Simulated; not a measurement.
# MnH2O2: one candidate structure

Aim: relax MnH2O2 from this start, structure listed in a database for this formula (Cm, No. 8), and see where it ends.

Computed with an electronic-structure code (DFT PBE, scalar-relativistic, plane waves, PAW, unless a step's input says otherwise).

### 1 The system as given

The structure is monoclinic, space group Cm (No. 8). The conventional cell has a = 5.741 Å, b = 3.317 Å, c = 4.626 Å, α = 90.00°, β = 90.11°, γ = 90.00°. Mn (site symmetry m) is surrounded by 6 O at 2.19 to 2.20 Å. Around H (site symmetry m) lie 1 O at 0.97 Å. O (site symmetry m) is surrounded by 1 H at 0.97 Å.

Cell or atoms stand a little off a more symmetric structure (P-3m1 at a tolerance of 0.3 Å), so results at this geometry aren't those of that ideal crystal.

Coordinates:

```
CELL_PARAMETERS angstrom
2.87056 -1.65859 0.00000
2.87056 1.65859 0.00000
-0.00867 0.00000 4.62649
ATOMIC_POSITIONS crystal
Mn 0.91290 0.91290 0.02226
H 0.57869 0.57869 0.46290
H 0.24434 0.24434 0.58113
O 0.57926 0.57926 0.25387
O 0.24541 0.24541 0.79023
```

This is candidate A: structure listed in a database for this formula (Cm, No. 8).

### 2 Probe: one point at the start (candidate A)

The input, input.yaml:

```yaml
crystal:
  lattice:
    - [2.8705564516, -1.6585866287, 0.0]
    - [2.8705564516, 1.6585866287, 0.0]
    - [-0.0086675888, 0.0, 4.6264882255]
  atoms:
    - { symbol: Mn, position: [0.91289782, 0.91289782, 0.02225726], spin: 4.0 }
    - { symbol: H, position: [0.57868567, 0.57868567, 0.46290034] }
    - { symbol: H, position: [0.24433749, 0.24433749, 0.58113254] }
    - { symbol: O, position: [0.57925873, 0.57925873, 0.25387189] }
    - { symbol: O, position: [0.2454061, 0.2454061, 0.79023397] }
basis:
  ecutwfc: 420
kpoints:
  mp_grid: { grid: [6, 6, 4] }
hamiltonian:
  xc: pbe
scf:
  occupations: { method: gaussian, width: 0.1 }
  lower_state_search: "off"
output:
  forces: true
  stress: true
  eigenvalues: true
  populations: true
magnetization:
  spin_polarized: true
```

Command:

```sh
$ dft run input.yaml --threads 1 --pin off --max-ram 2560MiB --backend cpu --events-out ev --progress --plain --runs-dir out
```

Standard output, shortened:

```text
[...]
SCF converged after 12 iterations
an eigenvalue changed by more than its tolerance at an iteration that met the thresholds in force, so the SCF went on 1 time: the last check found none over its tolerance
Magnetization: 5.0000 μB (17.0000 up, 12.0000 down)
Absolute magnetization: 5.0000 μB (∫|ρ↑−ρ↓|, with the PAW one-centre terms)
Spin contamination: 0.0042 ħ² per cell (⟨S²⟩ above its minimum at these occupations)
Per-site moments (μB) at R_I (Å): [(4.193087748210491, 0.904131951913602), (0.004389192603555785, 0.3989209619410455), (0.004391857190963779, 0.3990586714189048), (0.0458341502125408, 0.3989209619410455), (0.04585270474766219, 0.3990586714189048)]
[...]
  atom   2  H     -0.00037716    -0.00000000     0.29530520
  atom   3  H      0.00420232     0.00000000    -0.27650204
  atom   4  O      0.00635193     0.00000000    -0.27003415
  atom   5  O      0.00585375    -0.00000000     0.26002126
[...]
--- Stress (GPa, compression-positive) ---
        3.258076       0.000000       0.025336
        0.000000       3.217786       0.000000
        0.025336       0.000000       4.526655
  P = ⅓ Tr σ = 3.6675 GPa (36.675 kbar)
--- Band table (eV; the first three rows and the last of 94) ---
[... band rows left out ...]
[...]
--- Löwdin populations: 5 sites ---
  site symbol       q [e]    m [muB]
     0     Mn     13.7281     4.6804
     1      H      0.6418     0.0092
     2      H      0.6420     0.0092
     3      O      6.8970     0.1380
     4      O      6.8971     0.1378
  spilling = 0.006689 (of n_electrons = 29.000000)
```

Wall time 6.6 s (1 thread of Intel Xeon 6975P-C (Granite Rapids), shared host); peak memory 0.41 GiB.

By site:

```csv
atom,moment in the atom's sphere (μB),Löwdin electrons
Mn1,4.19,13.73
H2,0.00,0.64
H3,0.00,0.64
O4,0.05,6.90
O5,0.05,6.90
```

The Löwdin counts miss 0.19 of the 29 electrons, which the atomic orbitals do not span, so they are no charges.

The probe gives pressure 3.7 GPa, largest force 0.30 eV/Å, gap on this mesh 0.58 eV. The gap decides the next run's mesh: 12×12×8 points and a smearing of 0.02 eV.

[end of part 1 of 4]
